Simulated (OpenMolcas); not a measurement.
# Ir⁴⁺ among point charges: CASSCF and CASPT2 levels and susceptibility, part 2 of 2

Aim: the splitting of the states of Ir⁴⁺ in the field of 6 point charges, its lowest levels with spin-orbit coupling and its magnetic susceptibility.

OpenMolcas 26.06; ANO-RCC-VTZP, DKH2, active space 5 electrons in 5 orbitals (5d), orbitals: per spin and parity. Surroundings: 6 point charges of -0.5 e arranged as an octahedron (Oh), 2.13 Å from the ion.

### 7 CASPT2: IPEA 0.25, imaginary shift 0.1 (closed shells correlated: 5s 5p)

a.inp reads:

```
>>> COPY JOB001 $Project.JobIph
&CASPT2
Multistate=1 1
Frozen=14 16
IPEA=0.25
Imaginary=0.1
MaxIter=60
WThr=0.0 0.3 0.05
PrWF=0.5
NoMix
>>> COPY JOB002 $Project.JobIph
&CASPT2
Multistate=24 1 2 3 4 5 6 7 8 9 10 11 12 13 14 15 16 17 18 19 20 21 22
23 24
NoMult
Frozen=14 16
IPEA=0.25
Imaginary=0.1
MaxIter=60
WThr=0.0 0.3 0.05
PrWF=0.5
NoMix
>>> COPY JOB003 $Project.JobIph
&CASPT2
Multistate=75 1 2 3 4 5 6 7 8 9 10 11 12 13 14 15 16 17 18 19 20 21 22
23 24 25 26 27 28 29 30 31 32 33 34 35 36 37 38 39 40 41 42 43 44 45 46
47 48 49 50 51 52 53 54 55 56 57 58 59 60 61 62 63 64 65 66 67 68 69 70
71 72 73 74 75
NoMult
Frozen=14 16
IPEA=0.25
Imaginary=0.1
MaxIter=60
WThr=0.0 0.3 0.05
PrWF=0.5
NoMix
```

Output:

```text
Orbital specifications:
      -----------------------

      Symmetry species                           1   2
                                                ag  au
      Frozen orbitals                           14  16
      Inactive orbitals                          1   3
      Active orbitals                            5   0
      Secondary orbitals                        22  23
      Deleted orbitals                           0   0
      Number of basis functions                 42  42
Type of calculation                        SS-CASPT2
      Fock operator                              state-specific
      IPEA shift                                 0.25
      Real shift                                 0.00
      Imaginary shift                            0.10
      The input orbitals will be transformed to quasi-canonical
Reference energy:      -17810.3042471823
      E2 (Non-variational):      -0.2875813052
      Shift correction:          -0.0000822903
      E2 (Variational):          -0.2876635955
      Total energy:          -17810.5919107778
      Residual norm:              0.0000000702
      Reference weight:           0.95684
      Contributions to the CASPT2 correlation energy
      Active & Virtual Only:         -0.0518196753
      One Inactive Excited:          -0.1507566343
      Two Inactive Excited:          -0.0850049957
::    CASPT2 Root  1     Total energy: -17810.59191078
Orbital specifications:
      -----------------------

      Symmetry species                           1   2
                                                ag  au
      Frozen orbitals                           14  16
      Inactive orbitals                          1   3
      Active orbitals                            5   0
      Secondary orbitals                        22  23
      Deleted orbitals                           0   0
      Number of basis functions                 42  42
Type of calculation                        SS-CASPT2
      Fock operator                              state-specific
      IPEA shift                                 0.25
      Real shift                                 0.00
      Imaginary shift                            0.10
      The input orbitals will be transformed to quasi-canonical
Reference energy:      -17810.1792200840
      E2 (Non-variational):      -0.3027778190
      Shift correction:          -0.0001143092
      E2 (Variational):          -0.3028921282
      Total energy:          -17810.4821122122
      Residual norm:              0.0000000536
      Reference weight:           0.95217
      Contributions to the CASPT2 correlation energy
      Active & Virtual Only:         -0.0637135460
      One Inactive Excited:          -0.1536215411
      Two Inactive Excited:          -0.0854427319
Reference energy:      -17810.1792200840
      E2 (Non-variational):      -0.3025864123
      Shift correction:          -0.0001156987
      E2 (Variational):          -0.3027021109
      Total energy:          -17810.4819221949
      Residual norm:              0.0000000622
      Reference weight:           0.95220
      Contributions to the CASPT2 correlation energy
      Active & Virtual Only:         -0.0636136209
      One Inactive Excited:          -0.1535527730
      Two Inactive Excited:          -0.0854200184
::    CASPT2 Root  1     Total energy: -17810.48211221
::    CASPT2 Root  2     Total energy: -17810.48192219
::    CASPT2 Root  3     Total energy: -17810.48220836
::    CASPT2 Root  4     Total energy: -17810.48085913
::    CASPT2 Root  5     Total energy: -17810.48097820
::    CASPT2 Root  6     Total energy: -17810.48090698
::    CASPT2 Root  7     Total energy: -17810.48018250
::    CASPT2 Root  8     Total energy: -17810.48023178
::    CASPT2 Root  9     Total energy: -17810.47912015
::    CASPT2 Root 10     Total energy: -17810.45841026
::    CASPT2 Root 11     Total energy: -17810.45836360
::    CASPT2 Root 12     Total energy: -17810.45802259
::    CASPT2 Root 13     Total energy: -17810.46091994
::    CASPT2 Root 14     Total energy: -17810.46100194
::    CASPT2 Root 15     Total energy: -17810.46099631
::    CASPT2 Root 16     Total energy: -17810.46018740
::    CASPT2 Root 17     Total energy: -17810.46005441
::    CASPT2 Root 18     Total energy: -17810.40873128
::    CASPT2 Root 19     Total energy: -17810.40834658
::    CASPT2 Root 20     Total energy: -17810.40876244
::    CASPT2 Root 21     Total energy: -17810.40832542
::    CASPT2 Root 22     Total energy: -17810.40695894
::    CASPT2 Root 23     Total energy: -17810.40695861
::    CASPT2 Root 24     Total energy: -17810.40723033
Orbital specifications:
      -----------------------

      Symmetry species                           1   2
                                                ag  au
      Frozen orbitals                           14  16
      Inactive orbitals                          1   3
      Active orbitals                            5   0
      Secondary orbitals                        22  23
      Deleted orbitals                           0   0
      Number of basis functions                 42  42
Type of calculation                        SS-CASPT2
      Fock operator                              state-specific
      IPEA shift                                 0.25
      Real shift                                 0.00
      Imaginary shift                            0.10
      The input orbitals will be transformed to quasi-canonical
Reference energy:      -17810.1244529577
      E2 (Non-variational):      -0.3048529677
      Shift correction:          -0.0000978276
      E2 (Variational):          -0.3049507953
      Total energy:          -17810.4294037530
      Residual norm:              0.0000006383
      Reference weight:           0.95255
      Contributions to the CASPT2 correlation energy
      Active & Virtual Only:         -0.0632561084
      One Inactive Excited:          -0.1599511948
      Two Inactive Excited:          -0.0816456644
Reference energy:      -17810.1244529577
      E2 (Non-variational):      -0.3048677539
      Shift correction:          -0.0000982720
      E2 (Variational):          -0.3049660259
      Total energy:          -17810.4294189836
      Residual norm:              0.0000006429
      Reference weight:           0.95253
      Contributions to the CASPT2 correlation energy
      Active & Virtual Only:         -0.0632551779
      One Inactive Excited:          -0.1599655773
      Two Inactive Excited:          -0.0816469986
::    CASPT2 Root  1     Total energy: -17810.42940375
::    CASPT2 Root  2     Total energy: -17810.42941898
::    CASPT2 Root  3     Total energy: -17810.42948151
::    CASPT2 Root  4     Total energy: -17810.42814510
::    CASPT2 Root  5     Total energy: -17810.42848684
::    CASPT2 Root  6     Total energy: -17810.42839378
::    CASPT2 Root  7     Total energy: -17810.42847022
::    CASPT2 Root  8     Total energy: -17810.42798642
::    CASPT2 Root  9     Total energy: -17810.42836240
::    CASPT2 Root 10     Total energy: -17810.42803696
::    CASPT2 Root 11     Total energy: -17810.42738084
::    CASPT2 Root 12     Total energy: -17810.42709256
::    CASPT2 Root 13     Total energy: -17810.42657658
::    CASPT2 Root 14     Total energy: -17810.41484610
::    CASPT2 Root 15     Total energy: -17810.41473121
::    CASPT2 Root 16     Total energy: -17810.41463901
::    CASPT2 Root 17     Total energy: -17810.41164575
::    CASPT2 Root 18     Total energy: -17810.41164132
::    CASPT2 Root 19     Total energy: -17810.40494139
::    CASPT2 Root 20     Total energy: -17810.40495610
::    CASPT2 Root 21     Total energy: -17810.40455999
::    CASPT2 Root 22     Total energy: -17810.40342234
::    CASPT2 Root 23     Total energy: -17810.40163927
::    CASPT2 Root 24     Total energy: -17810.40167272
::    CASPT2 Root 25     Total energy: -17810.40155956
::    CASPT2 Root 26     Total energy: -17810.39176282
::    CASPT2 Root 27     Total energy: -17810.39176939
::    CASPT2 Root 28     Total energy: -17810.39176115
::    CASPT2 Root 29     Total energy: -17810.39225283
::    CASPT2 Root 30     Total energy: -17810.39206045
```

This run took 28 s in all on 1 thread of Intel Xeon Platinum 8488C (Sapphire Rapids), shared host.

SS-CASPT2: lowest energy less the reference's lowest, -0.2877 hartree; reference weights 0.940 to 0.957.

States without spin-orbit coupling:

```
state  degeneracy  E (cm-1)  free-ion L (%)
  6A1           1         0         S (100)
  4T1           3     24105          G (91)
  4T2           3     24361         G (100)
   4E           2     24516         G (100)
  4A1           1     24755         G (100)
  4T2           3     28738          D (99)
   4E           2     28925         D (100)
  4T1           3     29332          P (91)
  2T2           3     35659          I (92)
  2T1           3     35875          I (96)
  2A2           1     35942          I (95)
  2T2           3     35946          I (98)
   2E           2     36142          I (99)
  2A1           1     36287         I (100)
  2T2           3     38885          D (65)
   2E           2     39564          D (93)
  4T1           3     40229         F (100)
  4A2           1     40292         F (100)
  4T2           3     40572          F (98)
  2T1           3     41062          F (92)
  2A2           1     41368          F (95)
  2T2           3     41763          F (56)
  2A1           1     43507         G (100)
   2E           2     43841          H (57)
```

With spin-orbit coupling:

```csv
E (cm-1),Degeneracy,Label,2S+1,g
0,2,Γ7,6,3.22 3.22 3.22
29,4,Γ8,6,
17310,2,Γ7,4,1.83 1.83 1.83
18400,4,Γ8,4,
23320,2,Γ7,4,3.31 3.31 3.31
23460,4,Γ8,4,
23580,2,Γ6,4,2.44 2.44 2.44
23900,4,Γ8,4,
24800,4,Γ8,4,
24800,2,Γ7,4,4.04 4.04 4.04
25040,2,Γ6,4,4.47 4.47 4.47
25230,4,Γ8,4,
25430,4,Γ8,4,
25900,4,Γ8,4,
25980,2,Γ6,4,3.87 3.87 3.87
26050,2,Γ7,4,2.16 2.16 2.16
26210,4,Γ8,4,
28300,2,Γ6,4,1.83 1.83 1.83
30440,2,Γ6,4,2.94 2.94 2.94
30840,4,Γ8,4,
31450,2,Γ7,4,3.63 3.63 3.63
33350,4,Γ8,4,
33440,2,Γ7,4,1.88 1.88 1.88
35610,2,Γ6,4,0.93 0.93 0.93
```

Powder χT (cm³ K/mol): 1.27 at 2 K, 1.72 at 5 K, 2.44 at 10 K, 3.38 at 20 K, 3.96 at 50 K, 4.06 at 100 K, 4.07 at 150 K, 4.08 at 200 K, 4.08 at 250 K, 4.09 at 300 K.

A ligand-field fit to the states below 45000 cm-1 gives 10Dq = 1786 cm-1, B = 727 cm-1 and C = 3499 cm-1 (C/B = 4.81), with a deviation of 451 cm-1.

### 8 The methods side by side

A. CASSCF
B. SS-CASPT2, IPEA 0.25, imaginary shift 0.1 (closed shells correlated: 5s 5p)

```
method  ground state  first gap with spin-orbit (cm-1)  χT at 300 K
     A           6A1                              17.8         4.17
     B           6A1                              29.0         4.09
```

### 9 What came out

What follows sums up all 2 parts.

| quantity | value |
| --- | --- |
| method | SS-CASPT2, IPEA 0.25, imaginary shift 0.1 (closed shells correlated: 5s 5p) |
| spin-free ground state | 6A1, 1-fold in its orbital part |
| lowest level | 2-fold Γ7, g = 3.22, 3.22, 3.22 |
| next level | 29.0 cm⁻¹ |
| χT at 300 K | 4.09 cm³ K/mol |
| effective moment at 300 K | 5.72 μB |

Cost by method:

```
                                              method  time of its own steps  time with the reference
                                           A. CASSCF                   52 s                     52 s
B. SS-CASPT2, IPEA 0.25, imaginary shift 0.1, +5s 5p                   28 s                     80 s
```

Times are of one thread on a shared host.

**Reading.** An active space of the d shell alone favours high spin; real ions in strong fields can be low spin. A ligand-field fit to the states below 45000 cm-1 gives 10Dq = 1786 cm-1, B = 727 cm-1 and C = 3499 cm-1 (C/B = 4.81), with a deviation of 451 cm-1. CASPT2 does not keep the components of a term degenerate, and the means are used. The field of point charges can differ much from that of real complexes. With metal d orbitals alone active, the gaps between spin states are rough; where two lie within a few thousand cm-1, their order is open. Point charges carry no covalency, so the field is a model and not that of real ligands.
